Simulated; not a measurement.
# Ta4W: properties of a relaxed candidate

Aim: for this structure of Ta4W, see whether it has a gap, which orbitals make up the states near it and how charge is shared, tighten the relaxation and compute its phonons.

Program: an electronic-structure code. Level of theory: DFT PBE, scalar-relativistic, plane waves, PAW. These are calculated values, not measurements.

2 further runs of the same task are left out: 1 that didn't finish, 1 set aside as unsound or not needed.

## Step 1: Starting point

It takes space group R-3m (No. 166, trigonal). Conventional cell: a = 4.646 Å, b = 4.646 Å, c = 14.264 Å, α = 90.00°, β = 90.00°, γ = 120.00°. Around Ta (site symmetry 3m) lie 3 W at 2.83 Å and 11 Ta at 2.88 to 3.27 Å. Around Ta (site symmetry 3m) lie 1 W at 2.79 Å and 7 Ta at 2.81 to 2.88 Å. W (site symmetry -3m) has 8 Ta at 2.79 to 2.83 Å as nearest neighbours.

Structure file:

```cif
data_structure
_symmetry_space_group_name_H-M 'R-3m:H'
_symmetry_Int_Tables_number 166
_cell_length_a 4.6461
_cell_length_b 4.6461
_cell_length_c 14.2636
_cell_angle_alpha 90.000
_cell_angle_beta 90.000
_cell_angle_gamma 120.000
_cell_volume 266.65
loop_
_atom_site_label
_atom_site_type_symbol
_atom_site_symmetry_multiplicity
_atom_site_Wyckoff_symbol
_atom_site_fract_x
_atom_site_fract_y
_atom_site_fract_z
_atom_site_occupancy
Ta1 Ta 6 c 0.00000 0.00000 0.89751 1
Ta2 Ta 6 c 0.00000 0.00000 0.69561 1
W1 W 3 b 0.66667 0.33333 0.83333 1
```

It is the end of an earlier relaxation with the same method, from a generated guess; it needn't be the stable form of this composition. At a tolerance of 0.05 Å it has space group R-3m (No. 166); it has 17.78 Å³/atom, an uncorrected energy of -0.04 eV/atom over the elements.

## Step 2: Static run: bands, density of states and charges

input.yaml reads:

```yaml
crystal:
  lattice:
    - [2.3230573033, 1.3412177594, 4.7545496227]
    - [-2.3230573033, 1.3412177594, 4.7545496227]
    - [0.0, -2.6824355188, 4.7545496227]
  atoms:
    - { symbol: Ta, position: [0.8975134957, 0.8975134957, 0.8975134957] }
    - { symbol: Ta, position: [0.1024865043, 0.1024865043, 0.1024865043] }
    - { symbol: Ta, position: [0.6956095302, 0.6956095302, 0.6956095302] }
    - { symbol: Ta, position: [0.3043904698, 0.3043904698, 0.3043904698] }
    - { symbol: W, position: [0.5, 0.5, 0.5] }
basis:
  ecutwfc: 420
kpoints:
  mp_grid: { grid: [12, 12, 12] }
  band_path:
    path:
      - [[0.0, 0.0, 0.0], [0.5, 0.5, 0.5], [0.78028295, 0.21971705, 0.5]]
      - [[0.5, -0.21971705, 0.21971705], [0.5, 0.0, 0.0], [0.0, 0.0, 0.0], [0.35985853, -0.35985853, 0.0]]
      - [[0.64014147, 0.0, 0.35985853], [0.5, 0.0, 0.5], [0.0, 0.0, 0.0]]
    npoints: 14
hamiltonian:
  xc: pbe
scf:
  occupations: { method: gaussian, width: 0.1 }
  n_extra_bands: 12
output:
  forces: true
  stress: true
  eigenvalues: true
  populations: true
  dos: { projected: true, de: 0.02, nscf_kmesh: { grid: [15, 15, 15] } }
  bader: true
  write_density: true
  write_potential: true
  elf: true
  volumetric_format: npy
```

Launch:

```sh
$ dft run input.yaml --threads 1 --pin off --max-ram 2560MiB --backend cpu --events-out ev --progress --plain --runs-dir out
```

Standard output:

```text
Warning: RAYON_NUM_THREADS=1 ignored (pool sized by the plan → 1); use --threads N
scf.n_extra_bands = 12 over 33 filled bands (N_el = 66.0): the run solves 45 bands
Engine: dft, x86_64-unknown-linux-gnu
Pseudopotentials: kind: paw
Pseudopotential: Ta, paw, valence charge 13, recommended cutoff 420 eV (normal), Ta.paw
Pseudopotential: W, paw, valence charge 14, recommended cutoff 420 eV (normal), W.paw
Functional definition: PBE
  parameter kappa = 0.804
  parameter beta = 0.06672455060314922
  exchange = pbe_x(kappa = kappa, mu = beta*pi^2/3)
  correlation = pbe_c(beta = beta)
Crystal: 5 atoms, lattice volume = 88.883 Å³
Basis set: ecut = 420 eV, 1737 PW (Γ), exchange–correlation on 80×80×80 points (8 copies of the dense FFT grid, shifted against one another)
Bands: 45, of which v1, the nominal top of the filled ones, is band 33 counted from 1 (32 counted from 0)
Symmetry: 12 space group operations
Space group: R-3m (ITA 166), of the structure as read, at distance tolerance 4.5e-5 Å
k-points: 189 of 1728
Non-local potential: Ta, projectors of the file, l = 0: 3, l = 1: 2, l = 2: 2, l = 3: 1
Non-local potential: W, projectors of the file, l = 0: 3, l = 1: 2, l = 2: 2, l = 3: 1
PAW form: soft (Blöchl's): semilocal exchange-correlation on the pseudo side does not see the compensation charge
PAW one-centre angular grid: Ta, 590 points (default); XC on 64 Gauss nodes
PAW one-centre angular grid: W, 590 points (default); XC on 64 Gauss nodes
Initial density: superposition of atomic densities (neutral atoms: chi_scale 0, normalization atom), corrected by the library's trained network
Initial wavefunctions: pseudopotential atomic-orbital guess
Functional: x = pbe(κ = 0.804, μ = 0.2195149727645171), c = pbe(β = 0.06672455060314922)
SCF iter   1: F=—  HF=-50114.066824 eV  |F-HF|=—  |Δ(HF+E_count)|=         —  Δρ=4.81e-3  dr2=4.21e-2  ethr=1.77e-3  ⟨swp⟩=5.0  Hψ=32150  notcnv=0  defer=151
preconditioner: auto → Kerker (q_TF=auto, 2.596 Å⁻¹)  [metal: Δε(μ)=0.003 eV  Ē_g=5.372 eV  σ=0.100 eV  W_gap=0.02  n_scr=20 (ndim 8)  ℏωp=20.1 eV  f_vac=0.000  D(μ)=5.09/eV (n_scr^D=52)]
SCF iter   2: F=—  HF=-50114.063365 eV  |F-HF|=—  |Δ(HF+E_count)|=   3.46e-3  Δρ=2.73e-3  dr2=1.33e-2  ethr=6.38e-5  ⟨swp⟩=1.0  Hψ=10017  notcnv=0  defer=248
SCF iter   3: F=—  HF=-50114.061833 eV  |F-HF|=—  |Δ(HF+E_count)|=   1.53e-3  Δρ=2.79e-4  dr2=5.45e-5  ethr=2.02e-5  ⟨swp⟩=2.0  Hψ=8966  notcnv=0  defer=248
SCF iter   4: F=—  HF=-50114.061830 eV  |F-HF|=—  |Δ(HF+E_count)|=   2.94e-6  Δρ=4.39e-5  dr2=1.27e-6  ethr=8.26e-8  ⟨swp⟩=2.0  Hψ=9970  notcnv=0  defer=248
iter 5 did not close the SCF: its close was put off for the readings that it lacked (scf_convergence_deferred on its scf_iter line)
SCF iter   5: F=-50114.061830 eV  HF=-50114.061830 eV  |F-HF|=1.78e-8  |Δ(HF+E_count)|=   2.88e-8  Δρ=7.24e-6  dr2=4.65e-8  ethr=1.93e-9  ⟨swp⟩=2.5  Hψ=13255  notcnv=0  defer=248
SCF iter   6: F=-50114.061830 eV  HF=-50114.061830 eV  |F-HF|=2.84e-10  |Δ(HF+E_count)|=   5.68e-9  Δρ=1.28e-6  dr2=1.13e-9  ethr=7.04e-11  ⟨swp⟩=11.0  Hψ=51769  notcnv=0
SCF 1 converged in 6 iterations: F = -50114.061830 eV  dr2 = 1.13e-9
NSCF: frozen V_eff on 101 k-points
NSCF: frozen V_eff on 344 k-points
SCF converged after 6 iterations
Free energy (F): -50114.061830 eV
Harris-Foulkes:  -50114.061830 eV  (|F-HF|=2.84e-10)
Internal energy: -50114.036615 eV  (E = F + TS)
E sigma→0 (E₀):  -50114.049222 eV
Entropy (-TS):   -0.025216 eV (-5.043 meV/atom)
Fermi energy:    18.986653 eV
--- Per-component energies (eV) ---
  E_band       = -517.581136
  E_kinetic    = 1912.015571
  E_local      = -2849.428718  (includes V_loc(G=0)·N_el)
  E_nonlocal   = 60.149891
  E_hartree    = 995.532434
  E_xc         = -1140.250719
  E_vxc        = -1054.310823  (∫ρ·V_xc dr)
  E_paw        = -42149.128547  (= ΣΔE_a)
  E_vpaw       = -577.072768  (= ΣTr[D̂ρ^β])
  E_aug_tail   = 0.000534  (compensation charges beyond the density's cutoff)
  E_ewald      = -6942.927059
  E_smearing   = -0.025216  (= −TS)
  E_closure    = 0.000000  (closes the sum)
  Σ components = -50114.061830   (vs F -50114.061830, Δ=0.00e0)
--- Forces (eV/Å), atoms counted from 1 ---
  atom   1  Ta     0.00000000    -0.00000000     0.00106017
  atom   2  Ta     0.00000000     0.00000000    -0.00106017
  atom   3  Ta     0.00000000    -0.00000000     0.00044604
  atom   4  Ta     0.00000000     0.00000000    -0.00044604
  atom   5  W      0.00000000     0.00000000     0.00000000
  max |Σ_I F_I| component: 5.96e-19 eV/Å
--- Stress (GPa, compression-positive) ---
       -0.011402      -0.000000       0.000000
       -0.000000      -0.011402      -0.000000
       -0.000000       0.000000       0.006288
  P = ⅓ Tr σ = -0.0055 GPa (-0.055 kbar)
--- Band table (eV; the first three rows and the last of 189) ---
  k-point 0: bands = ["-54.0975", "-48.1702", "-48.1205", "-48.0001", "-47.9213", "-18.3897", "-18.3897", "-18.3842", "-14.9957", "-14.9497", "-14.9497", "-14.7569", "-14.7321", "-14.7321", "-14.5792", "-14.5792", "-14.4387", "-14.2461", "-14.1435", "-14.1435", "10.9447", "16.4258", "16.4258", "16.5867", "16.5867", "17.0838", "17.2352", "17.2352", "17.2959", "17.2959", "17.4488", "18.1994", "18.7110", "19.5033", "19.5033", "19.6421", "22.5461", "22.5461", "23.0466", "23.0466", "23.5320", "23.5320", "23.7567", "23.7567", "24.0767"]
  k-point 1: bands = ["-54.0975", "-48.1691", "-48.1206", "-47.9997", "-47.9229", "-18.3903", "-18.3895", "-18.3844", "-15.0070", "-14.9549", "-14.9462", "-14.7740", "-14.7458", "-14.7164", "-14.5596", "-14.5524", "-14.4381", "-14.2489", "-14.1594", "-14.1431", "11.0569", "16.1857", "16.4761", "16.5606", "16.6355", "16.6776", "16.8318", "17.1858", "17.3906", "17.7069", "17.9369", "18.2303", "18.9426", "19.4816", "19.5907", "19.6391", "22.3914", "22.4669", "22.5833", "22.6040", "23.4459", "23.4747", "23.6994", "23.8858", "24.1349"]
  k-point 2: bands = ["-54.0974", "-48.1658", "-48.1211", "-47.9983", "-47.9273", "-18.3921", "-18.3900", "-18.3838", "-15.0411", "-14.9717", "-14.9225", "-14.8036", "-14.7657", "-14.6822", "-14.5210", "-14.5034", "-14.4335", "-14.2588", "-14.1987", "-14.1413", "11.3858", "15.8589", "16.0143", "16.4596", "16.5061", "16.6241", "16.7774", "17.1607", "17.5388", "18.0479", "18.4361", "18.5415", "19.2609", "19.4161", "19.7219", "19.8842", "21.4034", "21.8708", "22.1355", "22.6422", "23.3099", "23.3467", "23.4890", "23.8789", "24.0060"]
  k-point 188: bands = ["-54.0974", "-48.1452", "-48.1404", "-48.0117", "-47.9153", "-18.3905", "-18.3905", "-18.3709", "-14.8832", "-14.8832", "-14.8755", "-14.8718", "-14.8718", "-14.6991", "-14.5101", "-14.5101", "-14.4478", "-14.4471", "-14.1350", "-14.1350", "13.1952", "13.3189", "14.9990", "14.9990", "16.5124", "16.5177", "17.7660", "17.7660", "17.9220", "17.9220", "18.1029", "18.1029", "18.4276", "18.4276", "22.2654", "22.2654", "22.2844", "22.7035", "22.7917", "22.7917", "23.2172", "23.2172", "24.0252", "24.0252", "25.5209"]
--- Löwdin populations: 5 sites ---
  site symbol       q [e]
     0     Ta     12.8671
     1     Ta     12.8671
     2     Ta     12.9391
     3     Ta     12.9391
     4      W     13.9058
  spilling = 0.007301 (of n_electrons = 66.000000)
--- Bader charges: 5 sites ---
  site symbol  charge [e]  shift [e]
     0     Ta      0.2946     0.0000
     1     Ta      0.2946     0.0000
     2     Ta      0.1341     0.0000
     3     Ta      0.1341     0.0000
     4      W     -0.8574     0.0001
  estimated error of the sums over rays = 7.9e-4 e
```

It took 6 min on 1 thread of Intel Xeon at 2.50GHz (Skylake/Cascade Lake), shared host; peak memory 1.1 GiB.

Site by site:

```
atom  Löwdin electrons  Bader charge (e)  Bader volume (Å³)
 Ta1             12.87             +0.29               17.0
 Ta2             12.87             +0.29               17.0
 Ta3             12.94             +0.13               17.3
 Ta4             12.94             +0.13               17.3
  W5             13.91             -0.86               20.3
```

The Löwdin counts miss 0.48 of the 66 electrons, which the atomic orbitals do not span, so they are no charges.

From bands.tsv, the levels nearest the Fermi level at the path's corners, in eV from the Fermi level:

```
point  band 30  band 31  band 32  band 33  band 34  band 35  band 36  band 37
    Γ    -1.69    -1.54    -0.79    -0.28     0.52     0.52     0.66     3.56
    T    -1.06    -0.88    -0.88    -0.56    -0.56     3.28     3.28     3.30
   H2    -1.13    -0.64    -0.39    -0.22    -0.21     0.38     1.41     2.21
   H0    -1.13    -0.64    -0.39    -0.22    -0.21     0.38     1.41     2.21
    L    -1.27    -0.88    -0.49    -0.43     0.23     1.47     1.47     1.82
    Γ    -1.69    -1.54    -0.79    -0.28     0.52     0.52     0.66     3.56
   S0    -1.18    -0.72    -0.58    -0.20    -0.18     0.13     1.71     2.15
   S2    -1.18    -0.72    -0.58    -0.20    -0.18     0.13     1.71     2.15
    F    -1.23    -1.19    -1.02     0.21     0.90     1.51     2.08     2.11
    Γ    -1.69    -1.54    -0.79    -0.28     0.52     0.52     0.66     3.56
```

Counts of states by energy window (eV from the Fermi level), total and by projection:

| from | to | total | Ta 6s | Ta 5d | W 5d |
| --- | --- | --- | --- | --- | --- |
| -8 | -7 | 0.22 | 0.16 | 0.00 | 0.00 |
| -7 | -6 | 0.48 | 0.34 | 0.02 | 0.00 |
| -6 | -5 | 0.84 | 0.51 | 0.11 | 0.02 |
| -5 | -4 | 2.35 | 0.80 | 1.00 | 0.26 |
| -4 | -3 | 4.43 | 0.68 | 2.66 | 0.82 |
| -3 | -2 | 3.06 | 0.18 | 2.04 | 0.70 |
| -2 | -1 | 7.42 | 0.09 | 5.17 | 1.94 |
| -1 | 0 | 7.17 | 0.43 | 4.95 | 1.28 |
| 0 | 1 | 3.14 | 0.18 | 2.22 | 0.35 |
| 1 | 2 | 2.25 | 0.06 | 1.72 | 0.33 |
| 2 | 3 | 4.24 | 0.08 | 3.12 | 0.91 |
| 3 | 4 | 5.57 | 0.09 | 3.83 | 1.51 |

The solved bands begin to run out at 4.6 eV, so nothing above is shown.

A further 40 or so states lie below the table's range.

Axes a, b and c in the maps are those of this run's conventional cell (a, b, c = 4.646, 4.646, 14.264 Å).

Density in a lattice plane of the grid's cell (edges 4.65 and 14.26 Å, at 0.000 of the third edge), which holds Ta and W.

Ten even steps from ' ' (0.22 e/Å³) to '@' (4.01 e/Å³):
```
++..          ..
%%%%          %%
**::          ::
                
==..          ..
%%%%          %%
##::          ::
                
**::          ::
%%@@          @@
**::          ::
                
##::          ::
%%%%          %%
==..          ..
                
**::          ::
%%%%          %%
++..          ..
                
```
Columns run along the first of these edges and rows up along the second, over one cell in 8 and 20 even steps from the bottom left corner. Atoms in the plane (fractional): Ta at (0.00, 0.90), Ta at (0.00, 0.10), Ta at (0.00, 0.70), Ta at (0.00, 0.30), W at (0.00, 0.50).

ELF in the same plane.

Values, 12 rows by 6 columns:
```
0.32 0.54 0.45 0.40 0.45 0.54
0.41 0.20 0.49 0.35 0.49 0.20
0.62 0.19 0.45 0.31 0.45 0.19
0.55 0.43 0.46 0.33 0.46 0.43
0.32 0.39 0.45 0.28 0.45 0.39
0.00 0.59 0.49 0.37 0.49 0.59
0.32 0.39 0.45 0.28 0.45 0.39
0.55 0.43 0.46 0.33 0.46 0.43
0.62 0.19 0.45 0.31 0.45 0.19
0.41 0.20 0.49 0.35 0.49 0.20
0.32 0.54 0.45 0.40 0.45 0.54
0.30 0.50 0.46 0.31 0.46 0.50
```
Columns run along the first of these edges and rows up along the second, over one cell in 6 and 12 even steps from the bottom left corner. Atoms in the plane (fractional): Ta at (0.00, 0.90), Ta at (0.00, 0.10), Ta at (0.00, 0.70), Ta at (0.00, 0.30), W at (0.00, 0.50).

Both are smooth fields of the valence electrons: close to the nuclei they are not physical.

Maxima of ELF outside the ion cores: 0.57 between the atoms, 1.8 Å from Ta.

(Continued in part 2 of 3.)
